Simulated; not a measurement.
**GeH (doublet): inputs that go wrong at distance Ge1–H2 = 1.434 Å**

3 inputs are run for GeH (doublet) as typed; the log has to tell whether the result can be used and what must change.

Computed with an electronic-structure code, Gaussian basis. Level: the settings change from run to run.

19 further runs of the same task are left out: 13 that didn't finish, 6 set aside as unsound or not needed.

### Step 1. What is computed

The geometry derives from a PBE0/def2-TZVP stationary point (not a proven minimum). One bond is set to the value named and the two fragments are kept rigid. No spin-orbit coupling is included. The filled d shell of Ge may be among the frozen orbitals whatever the setting's name suggests; the logs give the count.

2 atoms, charge 0, spin multiplicity 2.

Atoms are counted from 1 here; the program's logs count them from 0.

Bond lengths: Ge1–H2 1.434 Å.

### Step 2. Try 1

The input, in.yaml:

```yaml
crystal:
  periodic: [false, false, false]
  atoms:
    - {symbol: Ge, position_ang: [0.000000, 0.000000, 0.000000]}
    - {symbol: H, position_ang: [0.000000, 0.000000, 1.434000]}
basis:
  gaussian: {orbitals: def2-mTZVP}
magnetization: {spin_polarized: false, initial_magnetization: 1}
correlation: {active_space: {window: {electrons: 3, orbitals: 3}, places: [1, 2]}}
```

Started as:

```
> dft run in.yaml --threads 1 --pin off --events-out ev --progress --plain --max-ram 2393MiB
```

Output:

```text
Error: invalid value for `correlation.active_space`: name one of window, places and ras
```

It took 0.03 s on 1 thread of Arm Neoverse V2, shared host.

**Diagnosis.** The run was refused. The active space is defined twice. Fix: keep one definition.

### Step 3. Try 2

The input, in.yaml:

```yaml
crystal:
  periodic: [false, false, false]
  atoms:
    - {symbol: Ge, position_ang: [0.000000, 0.000000, 0.000000]}
    - {symbol: H, position_ang: [0.000000, 0.000000, 1.434000]}
basis:
  gaussian: {orbitals: cc-pVDZ}
magnetization: {spin_polarized: false, initial_magnetization: 1}
correlation: {method: fic_mrcisd_q, electrons: outside_noble_gas, active_space: {window: {electrons: 3, orbitals: 3}, places: [1, 2]}}
```

Launched as before.

Output:

```text
Error: invalid value for `correlation.active_space`: name one of window, places and ras
```

Run time: 0.03 s. Hardware: 1 thread of Arm Neoverse V2, shared host.

**Diagnosis.** The run was refused. The active space is defined twice. To mend it, keep one definition.

### Step 4. Try 3

The input, in.yaml:

```yaml
crystal:
  periodic: [false, false, false]
  atoms:
    - {symbol: Ge, position_ang: [0.000000, 0.300000, 1.734000]}
    - {symbol: H, position_ang: [0.000000, 0.000000, 1.434000]}
basis:
  gaussian: {orbitals: def2-SVPD}
magnetization: {spin_polarized: true, initial_magnetization: 1}
correlation: {method: mp2, electrons: all}
```

Launched as before.

Output, shortened:

```text
Functional definition: HF
  name "HF"
  cite "Fock, Z. Phys. 61, 126 (1930) doi:10.1007/BF01340294"
  parent pbe
[...]
448 factors; integrals over basis functions are off by at most 9.1e-5 eV
[...]
mean field -56359.14077843 eV, -2071.1602220095 hartree, gradient 9.7e-6 eV, S^2 1.663759; 16 other end points of the search recorded, 0 dependent functions left out
reference -56359.14077843 eV, -2071.1602220095 hartree; 17, 16 occupied and 29, 30 virtual orbitals, 448 factors
second order -6.86388315 eV of doubles, -0.00000000 eV of singles
Total energy: -56366.00466157 eV, -2071.4124650626 hartree
```

It took 2.6 s on 1 thread of Arm Neoverse V2, shared host.

Diagnosis: The run converged, which proves nothing about the input. One atom lies on top of another. The shortest distance is 0.42 Å, against 1.43 Å in the geometry of step 1. Its energy belongs to another geometry. Cure: restore its position.

### Step 5. How the runs ended

| try | level | ended | cause | time |
| --- | --- | --- | --- | --- |
| 1 | CASSCF(3,3)/def2-mTZVP | refused | the active space is defined twice | 0.03 s |
| 2 | MRCISD+Q(3,3)/cc-pVDZ | refused | the active space is defined twice | 0.03 s |
| 3 | MP2 on UHF/def2-SVPD | converged | one atom lies on top of another | 2.6 s |

2 refused, 1 converged. The input that converges on a wrong geometry or spin is the dangerous one: no error points at it, so geometry and ⟨S²⟩ have to be checked.
